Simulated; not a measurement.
# Co2CuS4 (Fd-3m): from the first guess to the electronic structure, part 3 of 4

Task: find the zero-pressure cell of Co2CuS4 (Fd-3m) and describe its electrons.

DFT PBE+U (U_eff = 3.3 eV on Co 3d), scalar-relativistic, plane waves, PAW. The steps go on from the part before.

## (6) The same volume again, atoms relaxed

input.yaml reads:

```yaml
crystal:
  lattice:
    - [0.0, 4.7467140637, 4.7467140637]
    - [4.7467140637, 0.0, 4.7467140637]
    - [4.7467140637, 4.7467140637, 0.0]
  atoms:
    - { symbol: Co, position: [0.125, 0.125, 0.125], spin: 0.05 }
    - { symbol: Co, position: [0.625, 0.125, 0.125], spin: 0.05 }
    - { symbol: Co, position: [0.125, 0.125, 0.625], spin: 0.05 }
    - { symbol: Co, position: [0.125, 0.625, 0.125], spin: 0.05 }
    - { symbol: Cu, position: [0.75, 0.75, 0.75], spin: 0.05 }
    - { symbol: Cu, position: [0.5, 0.5, 0.5], spin: 0.05 }
    - { symbol: S, position: [0.8873819175, 0.8873819175, 0.8873819175] }
    - { symbol: S, position: [0.9121457526, 0.3626180825, 0.3626180825] }
    - { symbol: S, position: [0.8873819175, 0.8873819175, 0.3378542474] }
    - { symbol: S, position: [0.3626180825, 0.9121457526, 0.3626180825] }
    - { symbol: S, position: [0.3378542474, 0.8873819175, 0.8873819175] }
    - { symbol: S, position: [0.3626180825, 0.3626180825, 0.3626180825] }
    - { symbol: S, position: [0.8873819175, 0.3378542474, 0.8873819175] }
    - { symbol: S, position: [0.3626180825, 0.3626180825, 0.9121457526] }
basis:
  ecutwfc: 420
  ecutrho_ratio: 4
kpoints:
  mp_grid: { grid: [4, 4, 4] }
hamiltonian:
  xc: pbe
  hubbard: { sites: [{ species: Co, l: d, u_eff: 3.3 }] }
scf:
  occupations: { method: gaussian, width: 0.05 }
  lower_state_search: "off"
output:
  forces: true
  stress: true
  eigenvalues: true
  populations: true
magnetization:
  spin_polarized: true
relax:
  f_tol: 0.01
  max_steps: 40
checkpoint:
  read: start.run
  write: ck
  compress: false
  write_wavefunctions: false
  write_every: 100000
```

start.run is the folder with the converged state of an earlier run on this cell.

Launch:

```
dft run input.yaml --threads 8 --pin off --max-ram 22528MiB --backend cpu --events-out ev --progress --plain --runs-dir out
```

The program printed, cut to the lines that bear on the results:

```text
Warning: output.stress: scf.convergence.dr2_threshold = 1e-7 eV (the SCF's general default) is looser than the 1.4e-9 eV advised for a printed stress (1e-10 eV for each atom of the cell: 14). What an SCF threshold leaves in a stress goes as its square root, and in the free energy as the [...]
Warning: checkpoint.read: spin seed differs: saved 4789c7e46325…, current df836ce852a7…; the loaded state replaces the seed-built initial guess (but the starting_ns of a DFT+U solve that opens without the state's occupation matrices), so the run may converge into the producing seed's [...]
Warning: RAYON_NUM_THREADS=8 ignored (pool sized by the plan → 8); use --threads N
[...]
WARN: the starting moments were not kept: the SCF closed with an absolute magnetisation of 3.4e-5 μB, where they sum to 0.3 μB in size (6 sites). That is at most 0.1 of that sum. Measured as dr2_m measures the in/out step, that magnetisation stands 1.3e-10 eV from none, at or under the [...]
    - { symbol: S, position: [0.3378542474249998, 0.8873819175249998, 0.8873819175249997] }
    - { symbol: S, position: [0.362618082475, 0.362618082475, 0.362618082475] }
    - { symbol: S, position: [0.8873819175249998, 0.3378542474249998, 0.8873819175249997] }
    - { symbol: S, position: [0.362618082475, 0.362618082475, 0.9121457525749999] }
--- Löwdin populations: 14 sites ---
  site symbol       q [e]    m [muB]
     0     Co     16.4506     0.0000
     1     Co     16.4506     0.0000
     2     Co     16.4506     0.0000
     3     Co     16.4506     0.0000
     4     Cu     18.2820    -0.0000
     5     Cu     18.2820    -0.0000
     6      S      6.2999    -0.0000
     7      S      6.2999    -0.0000
     8      S      6.2999    -0.0000
     9      S      6.2999    -0.0000
    10      S      6.2999    -0.0000
    11      S      6.2999    -0.0000
    12      S      6.2999    -0.0000
    13      S      6.2999    -0.0000
  spilling = 0.008014 (of n_electrons = 154.000000)
```

Run time: 2.4 s. Hardware: 8 threads of Intel Xeon 6975P-C (Granite Rapids), shared host; peak memory 1.3 GiB.

In short: volume 15.279 Å³/atom, pressure 0.38 GPa, a metal on this mesh, no moment left.

## (7) Next volume: 15.340 Å³/atom, atoms relaxed

input.yaml, as its differences from that of step 6:

```diff
@@ -2,5 +2,5 @@
   lattice:
-    - [0.0, 4.7467140637, 4.7467140637]
-    - [4.7467140637, 0.0, 4.7467140637]
-    - [4.7467140637, 4.7467140637, 0.0]
+    - [0.0, 4.7530345959, 4.7530345959]
+    - [4.7530345959, 0.0, 4.7530345959]
+    - [4.7530345959, 4.7530345959, 0.0]
   atoms:
@@ -27,3 +27,6 @@
   xc: pbe
-  hubbard: { sites: [{ species: Co, l: d, u_eff: 3.3 }] }
+  hubbard:
+    sites:
+      - { species: Co, l: d, u_eff: 3.3, starting_ns: start.occupation_matrices }
+    ns_hold: { iters: 6 }
 scf:
@@ -41,7 +44 @@
   max_steps: 40
-checkpoint:
-  read: start.run
-  write: ck
-  compress: false
-  write_wavefunctions: false
-  write_every: 100000
```

The open shells start from the occupation matrices of the run at the neighbouring geometry (file start.occupation_matrices).

Launch:

```
dft run input.yaml --threads 8 --pin off --max-ram 22528MiB --backend cpu --events-out ev --progress --plain --runs-dir out
```

The program printed, cut to the lines that bear on the results:

```text
Warning: output.stress: scf.convergence.dr2_threshold = 1e-7 eV (the SCF's general default) is looser than the 1.4e-9 eV advised for a printed stress (1e-10 eV for each atom of the cell: 14). What an SCF threshold leaves in a stress goes as its square root, and in the free energy as the [...]
Warning: RAYON_NUM_THREADS=8 ignored (pool sized by the plan → 8); use --threads N
Co: projections on atomic orbitals take those of the free atom [Ne] 3s2 3p6 3d7 4s2, of charge +0.00 (hamiltonian.pseudopotentials.projection_atoms); the dataset's partial waves leave at most 1.4e-6 of an orbital's norm unspanned inside its sphere
[...]
WARN: the starting moments were not kept: the SCF closed with an absolute magnetisation of 5.3e-4 μB, where they sum to 0.3 μB in size (6 sites). That is at most 0.1 of that sum. Measured as dr2_m measures the in/out step, that magnetisation stands 3.2e-8 eV from none, at or under the [...]
    - { symbol: S, position: [0.8874165151558828, 0.33775045453235153, 0.8874165151558828] }
    - { symbol: S, position: [0.3625834848441171, 0.3625834848441171, 0.9122495454676485] }
--- Löwdin populations: 14 sites ---
  site symbol       q [e]    m [muB]
     0     Co     16.4486     0.0000
     1     Co     16.4486     0.0000
     2     Co     16.4486     0.0000
     3     Co     16.4486     0.0000
     4     Cu     18.2825    -0.0000
     5     Cu     18.2825    -0.0000
     6      S      6.3015    -0.0000
     7      S      6.3015    -0.0000
     8      S      6.3015    -0.0000
     9      S      6.3015    -0.0000
    10      S      6.3015    -0.0000
    11      S      6.3015    -0.0000
    12      S      6.3015    -0.0000
    13      S      6.3015    -0.0000
  spilling = 0.007976 (of n_electrons = 154.000000)
```

It took 9.2 s on 8 threads of Intel Xeon 6975P-C (Granite Rapids), shared host; peak memory 1.3 GiB.

Relaxation path:

| step | energy from step 1 (meV/atom) | largest force component (eV/Å) |
| --- | --- | --- |
| 1 | 0.0 | 0.010 |
| 2 | 0.0 | 0.005 |

Step 1 is the start.

Read off: volume 15.340 Å³/atom, pressure -0.07 GPa, metallic, no moment left.

## (8) Pressure against volume so far

| step | level | mesh | relaxed | volume (Å³/atom) | pressure (GPa) |
| --- | --- | --- | --- | --- | --- |
| 2 | PBE+U | 3×3×3 | nothing | 15.137 | 0.17 |
| 3 | PBE+U | 4×4×4 | nothing | 15.137 | 0.13 |
| 4 | PBE+U | 4×4×4 | atoms | 15.137 | 1.40 |
| 5 | PBE+U | 4×4×4 | atoms | 15.279 | 0.38 |
| 6 | PBE+U | 4×4×4 | atoms | 15.279 | 0.38 |
| 7 | PBE+U | 4×4×4 | atoms | 15.340 | -0.07 |

How the cell compares, before and after:

| cell as typed | before | after | change |
| --- | --- | --- | --- |
| a (Å) | 6.692 | 6.722 | +0.4 % |
| b (Å) | 6.692 | 6.722 | +0.4 % |
| c (Å) | 6.692 | 6.722 | +0.4 % |
| volume (Å³/atom) | 15.137 | 15.340 | +1.3 % |
| shortest distance (Å) | 2.164 | 2.263 | +4.6 % |
| space group | Fd-3m | Fd-3m | same |

[end of part 3 of 4]
